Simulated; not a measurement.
# Te₂Mo: a line through an energy map, part 2 of 2

One line of a two-coordinate grid on Te₂Mo (P-6m2, No. 187; 9 atoms in the cell): amplitude of mode 15 (114 cm⁻¹) is varied, at amplitude of mode 10 (114 cm⁻¹) = −0.223 Å.

DFT PBE, scalar-relativistic, plane waves, PAW. The steps go on from the part before.

**6. Changed: xc lda, preconditioner local_kerker**

Contents of input.yaml:

```yaml
crystal:
  lattice:
    - [3.556151616, 0.0, 0.0]
    - [-1.778075808, 3.0797176391, 0.0]
    - [0.0, 0.0, 32.152875949]
  atoms:
    - { symbol: Te, position: [-0.0005956225, -0.0006219177, 0.9437597132] }
    - { symbol: Te, position: [0.2710416758, 0.6666693619, 0.7054970517] }
    - { symbol: Te, position: [0.3152636838, 0.6305269899, 0.182047014] }
    - { symbol: Te, position: [0.3959567533, 0.6666657533, 0.817952986] }
    - { symbol: Te, position: [0.3513067988, 0.702613468, 0.2945029483] }
    - { symbol: Te, position: [0.0004457497, 0.0007434897, 0.0562402868] }
    - { symbol: Mo, position: [-8.51459e-05, 5.909e-07, 0.7617063089] }
    - { symbol: Mo, position: [2.44856e-05, 4.86148e-05, 0.2382936911] }
    - { symbol: Mo, position: [0.3332800173, 0.6667099149, 0.0] }
basis:
  ecutwfc: 420
kpoints:
  mp_grid: { grid: [9, 9, 1] }
hamiltonian:
  xc: lda
  pseudopotentials: { kind: paw, paw: { folder: soft_1 } }
scf:
  occupations: { method: gaussian, width: 0.05 }
  mixing: { preconditioner: local_kerker }
output:
  forces: true
  eigenvalues: true
  stress: true
```

Run with:

```console
$ dft run input.yaml --threads 4 --pin off --max-ram 8192MiB --backend cpu --events-out ev --progress --plain --runs-dir out
```

Log:

```text
Warning: <dir> the record states the generating functional pbe (its physics header spells it `PBE`), which answers neither for hamiltonian.xc's functional nor for the lda family's — results may be inconsistent (PPs are generated against a specific XC)
Warning: <dir> the record states the generating functional pbe (its physics header spells it `PBE`), which answers neither for hamiltonian.xc's functional nor for the lda family's — results may be inconsistent (PPs are generated against a specific XC)
Warning: RAYON_NUM_THREADS=4 ignored (pool sized by the plan → 4); use --threads N
Engine: dft, aarch64-unknown-linux-gnu
Pseudopotentials: kind: paw
Pseudopotential: Te, paw, valence charge 16, recommended cutoff 420 eV (normal), <dir>
Pseudopotential: Mo, paw, valence charge 14, recommended cutoff 420 eV (normal), <dir>
Functional definition: SPW92
  exchange = slater_x
  correlation = pw_c
Crystal: 9 atoms, lattice volume = 352.136 Å³
Basis set: ecut = 420 eV, 6797 PW (Γ)
Bands: 83, of which v1, the nominal top of the filled ones, is band 69 counted from 1 (68 counted from 0)
Symmetry: 1 space group operations
Space group: P1 (ITA 1), of the structure as read, at distance tolerance 7.1e-5 Å
k-points: 41 of 81 (time reversal used)
Non-local potential: Te, projectors of the file, l = 0: 2, l = 1: 2, l = 2: 2, l = 3: 1
Non-local potential: Mo, projectors of the file, l = 0: 3, l = 1: 2, l = 2: 2, l = 3: 1
PAW form: soft (Blöchl's): semilocal exchange-correlation on the pseudo side does not see the compensation charge
PAW frozen core: Te, regenerated for the run's functional, and the local potential with it (the file was generated under x = pbe(κ = 0.804, μ = 0.2195149727645171), c = pbe(β = 0.06672455060314922))
PAW frozen core: Mo, regenerated for the run's functional, and the local potential with it (the file was generated under x = pbe(κ = 0.804, μ = 0.2195149727645171), c = pbe(β = 0.06672455060314922))
PAW one-centre angular grid: Te, 590 points (default); XC on 64 Gauss nodes
PAW one-centre angular grid: Mo, 590 points (default); XC on 64 Gauss nodes
Initial density: superposition of atomic densities (neutral atoms: chi_scale 0, normalization atom)
Initial wavefunctions: pseudopotential atomic-orbital guess
Functional: x = slater, c = lda
SCF iter   1: F=—  HF=-55496.436761 eV  |F-HF|=—  |Δ(HF+E_count)|=         —  Δρ=4.21e-2  dr2=8.72e0  ethr=3.10e-3  ⟨swp⟩=9.9  Hψ=14859  notcnv=0  defer=1
SCF iter   2: F=—  HF=-55494.365099 eV  |F-HF|=—  |Δ(HF+E_count)|=    2.07e0  Δρ=1.43e-2  dr2=1.26e0  ethr=3.10e-3  ⟨swp⟩=2.9  Hψ=5947  notcnv=0  defer=262
SCF iter   3: F=—  HF=-55494.144637 eV  |F-HF|=—  |Δ(HF+E_count)|=   2.20e-1  Δρ=8.67e-3  dr2=6.57e-1  ethr=9.13e-4  ⟨swp⟩=2.8  Hψ=4422  notcnv=0  defer=139
automatic band count: iteration 3 solves 80 bands in place of 83: the levels show a gap, and the empty bands left out lie too high to hold charge; the band table lists the bands solved (type scf.n_extra_bands for more)
SCF iter   4: F=—  HF=-55494.147015 eV  |F-HF|=—  |Δ(HF+E_count)|=   2.38e-3  Δρ=5.17e-3  dr2=1.38e0  ethr=4.76e-4  ⟨swp⟩=3.3  Hψ=5065  notcnv=0  defer=117
SCF iter   5: F=—  HF=-55494.050733 eV  |F-HF|=—  |Δ(HF+E_count)|=   9.63e-2  Δρ=2.21e-3  dr2=1.27e-1  ethr=4.76e-4  ⟨swp⟩=2.6  Hψ=4284  notcnv=0  defer=119
SCF iter   6: F=—  HF=-55494.040470 eV  |F-HF|=—  |Δ(HF+E_count)|=   1.03e-2  Δρ=4.77e-4  dr2=2.29e-3  ethr=9.23e-5  ⟨swp⟩=2.0  Hψ=4367  notcnv=0  defer=141
SCF iter   7: F=—  HF=-55494.040517 eV  |F-HF|=—  |Δ(HF+E_count)|=   4.70e-5  Δρ=2.77e-4  dr2=1.74e-3  ethr=1.66e-6  ⟨swp⟩=2.9  Hψ=4580  notcnv=0  defer=141
SCF iter   8: F=—  HF=-55494.040392 eV  |F-HF|=—  |Δ(HF+E_count)|=   1.25e-4  Δρ=1.34e-4  dr2=4.64e-4  ethr=1.26e-6  ⟨swp⟩=2.0  Hψ=3718  notcnv=0  defer=141
SCF iter   9: F=—  HF=-55494.040350 eV  |F-HF|=—  |Δ(HF+E_count)|=   4.18e-5  Δρ=3.64e-5  dr2=2.76e-5  ethr=3.36e-7  ⟨swp⟩=2.0  Hψ=3768  notcnv=0  defer=141
SCF iter  10: F=—  HF=-55494.040553 eV  |F-HF|=—  |Δ(HF+E_count)|=   2.03e-4  Δρ=2.06e-5  dr2=6.89e-6  ethr=2.00e-8  ⟨swp⟩=2.5  Hψ=4213  notcnv=0  defer=141
SCF iter  11: F=—  HF=-55494.040552 eV  |F-HF|=—  |Δ(HF+E_count)|=   6.35e-7  Δρ=1.22e-5  dr2=1.56e-6  ethr=4.99e-9  ⟨swp⟩=2.0  Hψ=3986  notcnv=0  defer=141
SCF iter  12: F=—  HF=-55494.040552 eV  |F-HF|=—  |Δ(HF+E_count)|=   1.55e-7  Δρ=4.09e-6  dr2=2.14e-7  ethr=1.13e-9  ⟨swp⟩=2.0  Hψ=4035  notcnv=0  defer=141
SCF iter  13: F=-55494.040552 eV  HF=-55494.040552 eV  |F-HF|=3.57e-8  |Δ(HF+E_count)|=   2.15e-8  Δρ=1.67e-6  dr2=4.30e-8  ethr=7.25e-11  ⟨swp⟩=13.3  Hψ=13201  notcnv=0
SCF 1 converged in 13 iterations: F = -55494.040552 eV  dr2 = 4.30e-8
SCF converged after 13 iterations
Free energy (F): -55494.040552 eV
Harris-Foulkes:  -55494.040552 eV  (|F-HF|=3.57e-8)
Internal energy: -55494.040552 eV  (E = F + TS)
E sigma→0 (E₀):  -55494.040552 eV
Fermi energy:    6.327260 eV
--- Per-component energies (eV) ---
  E_band       = -2601.017843
  E_kinetic    = 2306.846107
  E_local      = -94277.493127  (includes V_loc(G=0)·N_el)
  E_nonlocal   = 895.738134
  E_hartree    = 46316.069200
  E_xc         = -1255.394361
  E_vxc        = -1270.699372  (∫ρ·V_xc dr)
  E_paw        = -36417.471786  (= ΣΔE_a)
  E_vpaw       = -2887.590358  (= ΣTr[D̂ρ^β])
  E_aug_tail   = 0.000566  (compensation charges beyond the density's cutoff)
  E_ewald      = 26932.174416
  E_core_change = 5.490300  (= ΣΔE_core)
  E_smearing   = -0.000000  (= −TS)
  E_closure    = 0.000000  (closes the sum)
  Σ components = -55494.040552   (vs F -55494.040552, Δ=0.00e0)
--- Forces (eV/Å), atoms counted from 1 ---
  atom   1  Te     0.00698522     0.01207842     0.52988983
  atom   2  Te     1.28987755    -0.22720612     0.26020732
  atom   3  Te    -0.00000473     0.70936797     0.42831185
  atom   4  Te    -1.29647283    -0.23032840    -0.15407331
  atom   5  Te     0.00000688    -0.59125511    -0.54572768
  atom   6  Te    -0.00335027    -0.01397462    -0.52955930
  atom   7  Mo     0.00170652     0.45749599    -0.00119584
  atom   8  Mo    -0.00000032    -0.11563870     0.01193138
  atom   9  Mo     0.00125054    -0.00053928     0.00020809
  max |Σ_I F_I| component: 7.66e-6 eV/Å
--- Stress (GPa, compression-positive) ---
       -3.398744       0.000564      -2.118926
        0.000564      -3.397848      -1.085267
       -2.118926      -1.085267      -2.747262
  P = ⅓ Tr σ = -3.1813 GPa (-31.813 kbar)
--- Band table (eV; the first three rows and the last of 41) ---
  k-point 0: bands = ["-54.7657", "-54.7630", "-54.7566", "-30.6140", "-30.6051", "-30.5959", "-30.5938", "-30.5903", "-30.5888", "-30.5863", "-30.5863", "-30.5776", "-30.5765", "-30.5751", "-30.5751", "-30.5504", "-30.5442", "-30.5334", "-30.5288", "-30.5274", "-30.5239", "-30.5235", "-30.5234", "-30.5160", "-30.5143", "-30.5132", "-30.5131", "-30.5131", "-30.5078", "-30.5027", "-30.5022", "-30.4935", "-30.4925", "-28.9607", "-28.9596", "-28.9580", "-28.8242", "-28.8240", "-28.8229", "-28.8209", "-28.8207", "-28.8125", "-6.8316", "-6.8023", "-6.7635", "-5.9313", "-5.8801", "-5.8222", "0.6562", "0.8625", "1.0781", "3.4841", "3.8099", "4.1011", "4.1337", "4.1404", "4.1519", "4.1521", "4.3557", "4.6511", "4.7903", "4.8885", "4.9165", "4.9196", "4.9213", "4.9232", "5.2599", "5.5362", "5.6730", "8.6118", "8.6566", "8.7458", "8.7632", "8.8064", "8.8082", "9.0530", "9.0664", "9.1080", "9.1204", "9.1508"]
  k-point 1: bands = ["-54.7648", "-54.7621", "-54.7556", "-30.6120", "-30.6043", "-30.5954", "-30.5934", "-30.5896", "-30.5863", "-30.5851", "-30.5838", "-30.5790", "-30.5769", "-30.5743", "-30.5729", "-30.5525", "-30.5442", "-30.5341", "-30.5300", "-30.5286", "-30.5249", "-30.5243", "-30.5239", "-30.5162", "-30.5152", "-30.5152", "-30.5144", "-30.5133", "-30.5067", "-30.5018", "-30.5013", "-30.4923", "-30.4915", "-28.9532", "-28.9521", "-28.9502", "-28.8391", "-28.8377", "-28.8277", "-28.8268", "-28.8237", "-28.8235", "-6.6676", "-6.6386", "-6.6002", "-5.8162", "-5.7671", "-5.7109", "0.8401", "1.0444", "1.2586", "3.3442", "3.6013", "3.7427", "3.7852", "3.8230", "4.0489", "4.2631", "4.2873", "4.4463", "4.5743", "4.7058", "4.7192", "4.8836", "4.9606", "5.1898", "5.2835", "5.5331", "5.5936", "8.0332", "8.1120", "8.2149", "8.2341", "8.3203", "8.3784", "8.6553", "8.7369", "8.8280", "8.8573", "8.9510"]
  k-point 2: bands = ["-54.7624", "-54.7597", "-54.7533", "-30.6081", "-30.6023", "-30.5979", "-30.5893", "-30.5886", "-30.5824", "-30.5819", "-30.5815", "-30.5800", "-30.5776", "-30.5688", "-30.5674", "-30.5579", "-30.5434", "-30.5359", "-30.5334", "-30.5309", "-30.5275", "-30.5266", "-30.5251", "-30.5231", "-30.5196", "-30.5147", "-30.5138", "-30.5132", "-30.5038", "-30.4995", "-30.4990", "-30.4892", "-30.4886", "-28.9343", "-28.9334", "-28.9307", "-28.8766", "-28.8751", "-28.8660", "-28.8336", "-28.8309", "-28.8303", "-6.2054", "-6.1779", "-6.1410", "-5.4934", "-5.4506", "-5.3998", "1.3108", "1.5002", "1.6987", "2.8208", "2.8296", "2.8766", "2.9447", "3.1050", "3.2456", "4.1338", "4.2045", "4.2459", "4.5335", "4.6172", "4.6503", "4.6839", "4.8179", "5.0185", "5.1196", "5.2002", "5.2331", "7.2415", "7.3593", "7.4833", "7.5861", "7.8558", "8.0283", "8.0848", "8.1092", "8.3779", "9.0134", "9.1701"]
  k-point 40: bands = ["-54.7585", "-54.7558", "-54.7493", "-30.6193", "-30.5960", "-30.5948", "-30.5919", "-30.5880", "-30.5800", "-30.5772", "-30.5751", "-30.5715", "-30.5680", "-30.5646", "-30.5630", "-30.5602", "-30.5471", "-30.5404", "-30.5384", "-30.5334", "-30.5312", "-30.5311", "-30.5292", "-30.5235", "-30.5234", "-30.5157", "-30.5154", "-30.5105", "-30.4993", "-30.4967", "-30.4960", "-30.4839", "-30.4832", "-28.9333", "-28.9309", "-28.9294", "-28.9025", "-28.9008", "-28.8999", "-28.8521", "-28.8509", "-28.8417", "-5.1608", "-5.1424", "-5.1176", "-4.7894", "-4.7639", "-4.7283", "1.0247", "1.0593", "1.0873", "1.6996", "1.7311", "1.7556", "2.3912", "2.5107", "2.6216", "3.2790", "3.3301", "3.3738", "4.0434", "4.2426", "4.3058", "4.3748", "4.4245", "4.5768", "5.4041", "5.4410", "5.4747", "7.0467", "7.1556", "7.2838", "7.3852", "7.4045", "7.4518", "8.1922", "8.3789", "8.5536", "8.9989", "9.1881"]
```

Wall time 61 s (4 threads of Arm Neoverse N1, shared host); peak memory 1.3 GiB.

```csv
run,ending,energy change,pressure (GPa),gap (eV),force (eV/Å),cycles,time
step 5,converged,-,0.4,1.01,1.43,13,60 s
variant,converged,not comparable,-3.2,1.01,1.34,13,61 s
```

Total energies don't compare across a change of functional; the pressure goes from 0.4 to -3.2 GPa and the largest force goes from 1.43 to 1.34 eV/Å. At this fixed cell a lower pressure means that this functional prefers a smaller volume than the reference.

**7. Grid point (−0.223 Å, 0.000 Å)**

Contents of input.yaml:

```yaml
crystal:
  lattice:
    - [3.556151616, 0.0, 0.0]
    - [-1.778075808, 3.0797176391, 0.0]
    - [0.0, 0.0, 32.152875949]
  atoms:
    - { symbol: Te, position: [-0.0002846636, 0.0, 0.9437597132] }
    - { symbol: Te, position: [0.2710403282, 0.6666666667, 0.7054970517] }
    - { symbol: Te, position: [0.3333335222, 0.6666666667, 0.182047014] }
    - { symbol: Te, position: [0.3959572099, 0.6666666667, 0.817952986] }
    - { symbol: Te, position: [0.3333333981, 0.6666666667, 0.2945029483] }
    - { symbol: Te, position: [7.40048e-05, 0.0, 0.0562402868] }
    - { symbol: Mo, position: [-8.54413e-05, 0.0, 0.7617063089] }
    - { symbol: Mo, position: [1.783e-07, 0.0, 0.2382936911] }
    - { symbol: Mo, position: [0.3332583932, 0.6666666667, 0.0] }
basis:
  ecutwfc: 420
kpoints:
  mp_grid: { grid: [9, 9, 1] }
hamiltonian:
  xc: pbe
  pseudopotentials: { kind: paw, paw: { folder: soft_1 } }
scf:
  occupations: { method: gaussian, width: 0.05 }
output:
  forces: true
  stress: true
  eigenvalues: true
```

Run with:

```console
$ dft run input.yaml --threads 4 --pin off --max-ram 8192MiB --backend cpu --events-out ev --progress --plain --runs-dir out
```

Log, cut to the lines that bear on the results:

```text
[...]
SCF converged after 13 iterations
Free energy (F): -56750.593202 eV
[...]
E sigma→0 (E₀):  -56750.593202 eV
Fermi energy:    6.636669 eV
[...]
--- Forces (eV/Å), atoms counted from 1 ---
  atom   1  Te     0.00808497     0.00015939     0.00077752
  atom   2  Te     1.34264467    -0.23881416    -0.38160135
  atom   3  Te    -0.00000273    -0.00000004     0.00002833
  atom   4  Te    -1.35096931    -0.24217626     0.38534219
  atom   5  Te     0.00000351     0.00000045    -0.00004525
  atom   6  Te    -0.00349502    -0.00003352    -0.00011256
  atom   7  Mo     0.00253579     0.48076682    -0.00468744
  atom   8  Mo    -0.00000114    -0.00000050     0.00004469
[...]
--- Stress (GPa, compression-positive) ---
        0.153516       0.002679      -2.205032
        0.002679       0.164027      -0.002278
       -2.205032      -0.002278       0.633127
  P = ⅓ Tr σ = 0.3169 GPa (3.169 kbar)
--- Band table (eV; the first three rows and the last of 41) ---
[...]
```

Run time: 59 s. Hardware: 4 threads of Arm Neoverse N1, shared host; peak memory 1.3 GiB.

On the map this point reads 0.30 eV.

**8. Grid point (−0.223 Å, 0.111 Å)**

Contents of input.yaml:

```yaml
crystal:
  lattice:
    - [3.556151616, 0.0, 0.0]
    - [-1.778075808, 3.0797176391, 0.0]
    - [0.0, 0.0, 32.152875949]
  atoms:
    - { symbol: Te, position: [2.62952e-05, 0.0006219177, 0.9437597132] }
    - { symbol: Te, position: [0.2710389805, 0.6666639714, 0.7054970517] }
    - { symbol: Te, position: [0.3514033605, 0.7028063434, 0.182047014] }
    - { symbol: Te, position: [0.3959576666, 0.66666758, 0.817952986] }
    - { symbol: Te, position: [0.3153599974, 0.6307198654, 0.2945029483] }
    - { symbol: Te, position: [-0.00029774, -0.0007434897, 0.0562402868] }
    - { symbol: Mo, position: [-8.57368e-05, -5.909e-07, 0.7617063089] }
    - { symbol: Mo, position: [-2.41291e-05, -4.86148e-05, 0.2382936911] }
    - { symbol: Mo, position: [0.3332367691, 0.6666234184, 0.0] }
basis:
  ecutwfc: 420
kpoints:
  mp_grid: { grid: [9, 9, 1] }
hamiltonian:
  xc: pbe
  pseudopotentials: { kind: paw, paw: { folder: soft_1 } }
scf:
  occupations: { method: gaussian, width: 0.05 }
output:
  forces: true
  stress: true
  eigenvalues: true
```

Run with:

```console
$ dft run input.yaml --threads 4 --pin off --max-ram 8192MiB --backend cpu --events-out ev --progress --plain --runs-dir out
```

Log, cut to the lines that bear on the results:

```text
Warning: RAYON_NUM_THREADS=4 ignored (pool sized by the plan → 4); use --threads N
[...]
Pseudopotentials: kind: paw
Pseudopotential: Te, paw, valence charge 16, recommended cutoff 420 eV (normal), <dir>
Pseudopotential: Mo, paw, valence charge 14, recommended cutoff 420 eV (normal), <dir>
Functional definition: PBE
[...]
Crystal: 9 atoms, lattice volume = 352.136 Å³
[...]
  atom   5  Te     0.00000369     0.73477423     0.10229644
  atom   6  Te    -0.00350536     0.01484043    -0.00025141
  atom   7  Mo     0.00256704     0.48077585    -0.00467859
  atom   8  Mo    -0.00000147    -0.11933208    -0.01306999
[...]
--- Stress (GPa, compression-positive) ---
        0.195674       0.002683      -2.205044
        0.002683       0.202785       1.123118
       -2.205044       1.123118       0.791213
  P = ⅓ Tr σ = 0.3966 GPa (3.966 kbar)
--- Band table (eV; the first three rows and the last of 41) ---
[...]
```

Run time: 60 s. Hardware: 4 threads of Arm Neoverse N1, shared host; peak memory 1.3 GiB.

On the map this point reads 0.38 eV.

**9. Point (−0.223 Å, 0.223 Å)**

Contents of input.yaml:

```yaml
crystal:
  lattice:
    - [3.556151616, 0.0, 0.0]
    - [-1.778075808, 3.0797176391, 0.0]
    - [0.0, 0.0, 32.152875949]
  atoms:
    - { symbol: Te, position: [0.0003375335, 0.0012443942, 0.9437597132] }
    - { symbol: Te, position: [0.2710376317, 0.6666612737, 0.7054970517] }
    - { symbol: Te, position: [0.3694894342, 0.7389784907, 0.182047014] }
    - { symbol: Te, position: [0.3959581237, 0.6666684942, 0.817952986] }
    - { symbol: Te, position: [0.2973704482, 0.5947407668, 0.2945029483] }
    - { symbol: Te, position: [-0.0006698189, -0.0014876474, 0.0562402868] }
    - { symbol: Mo, position: [-8.60325e-05, -1.1823e-06, 0.7617063089] }
    - { symbol: Mo, position: [-4.84583e-05, -9.72732e-05, 0.2382936911] }
    - { symbol: Mo, position: [0.3332151256, 0.6665801314, 0.0] }
basis:
  ecutwfc: 420
kpoints:
  mp_grid: { grid: [9, 9, 1] }
hamiltonian:
  xc: pbe
  pseudopotentials: { kind: paw, paw: { folder: soft_1 } }
scf:
  occupations: { method: gaussian, width: 0.05 }
output:
  forces: true
  stress: true
  eigenvalues: true
```

Run with:

```console
$ dft run input.yaml --threads 4 --pin off --max-ram 8192MiB --backend cpu --events-out ev --progress --plain --runs-dir out
```

Log, cut to the lines that bear on the results:

```text
[...]
SCF converged after 13 iterations
Free energy (F): -56750.293164 eV
[...]
E sigma→0 (E₀):  -56750.293164 eV
Fermi energy:    6.640812 eV
[...]
--- Forces (eV/Å), atoms counted from 1 ---
  atom   1  Te     0.00805072    -0.02518028     0.00064330
  atom   2  Te     1.34262118    -0.23874082    -0.38160976
  atom   3  Te    -0.00000196    -1.10860982    -0.32751126
  atom   4  Te    -1.35099166    -0.24217899     0.38538570
  atom   5  Te     0.00000402     1.58233371     0.43813811
  atom   6  Te    -0.00351594     0.02959070    -0.00056154
  atom   7  Mo     0.00259689     0.48078700    -0.00469055
  atom   8  Mo    -0.00000219    -0.47937287    -0.10972199
[...]
--- Stress (GPa, compression-positive) ---
        0.317530       0.002689      -2.205064
        0.002689       0.320275       2.236243
       -2.205064       2.236243       1.265796
  P = ⅓ Tr σ = 0.6345 GPa (6.345 kbar)
--- Band table (eV; the first three rows and the last of 41) ---
[...]
```

It took 61 s on 4 threads of Arm Neoverse N1, shared host; peak memory 1.3 GiB.

That is 0.60 eV from the zero.

**10. The run at (−0.223 Å, 0.334 Å)**

Contents of input.yaml:

```yaml
crystal:
  lattice:
    - [3.556151616, 0.0, 0.0]
    - [-1.778075808, 3.0797176391, 0.0]
    - [0.0, 0.0, 32.152875949]
  atoms:
    - { symbol: Te, position: [0.0006484923, 0.0018663119, 0.9437597132] }
    - { symbol: Te, position: [0.271036284, 0.6666585784, 0.7054970517] }
    - { symbol: Te, position: [0.3875592726, 0.7751181675, 0.182047014] }
    - { symbol: Te, position: [0.3959585804, 0.6666694076, 0.817952986] }
    - { symbol: Te, position: [0.2793970475, 0.5587939655, 0.2945029483] }
    - { symbol: Te, position: [-0.0010415637, -0.0022311371, 0.0562402868] }
    - { symbol: Mo, position: [-8.63279e-05, -1.7732e-06, 0.7617063089] }
    - { symbol: Mo, position: [-7.27657e-05, -0.0001458879, 0.2382936911] }
    - { symbol: Mo, position: [0.3331935014, 0.6665368831, 0.0] }
basis:
  ecutwfc: 420
kpoints:
  mp_grid: { grid: [9, 9, 1] }
hamiltonian:
  xc: pbe
  pseudopotentials: { kind: paw, paw: { folder: soft_1 } }
scf:
  occupations: { method: gaussian, width: 0.05 }
output:
  forces: true
  stress: true
  eigenvalues: true
```

Run with:

```console
$ dft run input.yaml --threads 4 --pin off --max-ram 8192MiB --backend cpu --events-out ev --progress --plain --runs-dir out
```

Log, cut to the lines that bear on the results:

```text
Warning: RAYON_NUM_THREADS=4 ignored (pool sized by the plan → 4); use --threads N
[...]
Pseudopotentials: kind: paw
Pseudopotential: Te, paw, valence charge 16, recommended cutoff 420 eV (normal), <dir>
Pseudopotential: Mo, paw, valence charge 14, recommended cutoff 420 eV (normal), <dir>
Functional definition: PBE
[...]
Crystal: 9 atoms, lattice volume = 352.136 Å³
[...]
  atom   5  Te     0.00000449     2.52924739     1.04939304
  atom   6  Te    -0.00352665     0.04415703    -0.00103250
  atom   7  Mo     0.00262016     0.48079708    -0.00480281
  atom   8  Mo    -0.00000335    -1.07646305    -0.37456155
[...]
--- Stress (GPa, compression-positive) ---
        0.512335       0.002697      -2.205081
        0.002697       0.512601       3.318043
       -2.205081       3.318043       2.055862
  P = ⅓ Tr σ = 1.0269 GPa (10.269 kbar)
--- Band table (eV; the first three rows and the last of 41) ---
[...]
```

It took 65 s on 4 threads of Arm Neoverse N1, shared host; peak memory 1.3 GiB.

On the map this point reads 0.97 eV.

**11. The line in numbers**

This closing draws on all 2 parts.

| amplitude of mode 15 (114 cm⁻¹), largest displacement (Å) | step | energy (eV) | slope (eV per Å) | pressure (GPa) | band gap on the k-mesh (eV) | largest force on an atom (eV/Å) |
| --- | --- | --- | --- | --- | --- | --- |
| −0.334 | 3 | 0.97 | −4.0 | 1.03 | 0.966 | 2.76 |
| −0.223 | 4 | 0.60 | −2.7 | 0.64 | 1.010 | 1.66 |
| −0.111 | 5 | 0.38 | −1.4 | 0.40 | 1.015 | 1.43 |
| 0.000 | 7 | 0.30 | 0.0 | 0.32 | 1.016 | 1.43 |
| 0.111 | 8 | 0.38 | 1.3 | 0.40 | 1.015 | 1.43 |
| 0.223 | 9 | 0.60 | 2.7 | 0.64 | 1.009 | 1.64 |
| 0.334 | 10 | 0.97 | 4.0 | 1.03 | 0.965 | 2.74 |

Energies count from the relaxed high-symmetry cell. Slopes come from the forces (and the stress, where the cell changes), not from differences of energies.

```csv
run,outcome
"step 6, run with xc lda, preconditioner local_kerker (against step 5)",converged; the pressure goes from 0.4 to -3.2 GPa; the largest force goes from 1.43 to 1.34 eV/Å
```

What this shows: Along the line the energy is lowest at 0.000 Å, 0.30 eV from the zero. Energies and slopes round the minimum, fitted together, put the minimum at 0.0000 Å, with a curvature of about 12 eV per Å². The highest point computed, at −0.334 Å, lies 0.67 eV above the lowest. This is one cut through a surface in two coordinates; the map's lowest point lies off it. Spin-orbit coupling is left out, which matters for the bands of Te.

These are semilocal Kohn-Sham gaps, which aren't the measured quantity. Such gaps usually fall short of the measured ones; spin-orbit coupling, left out here, narrows gaps with Te, so the two errors partly cancel.
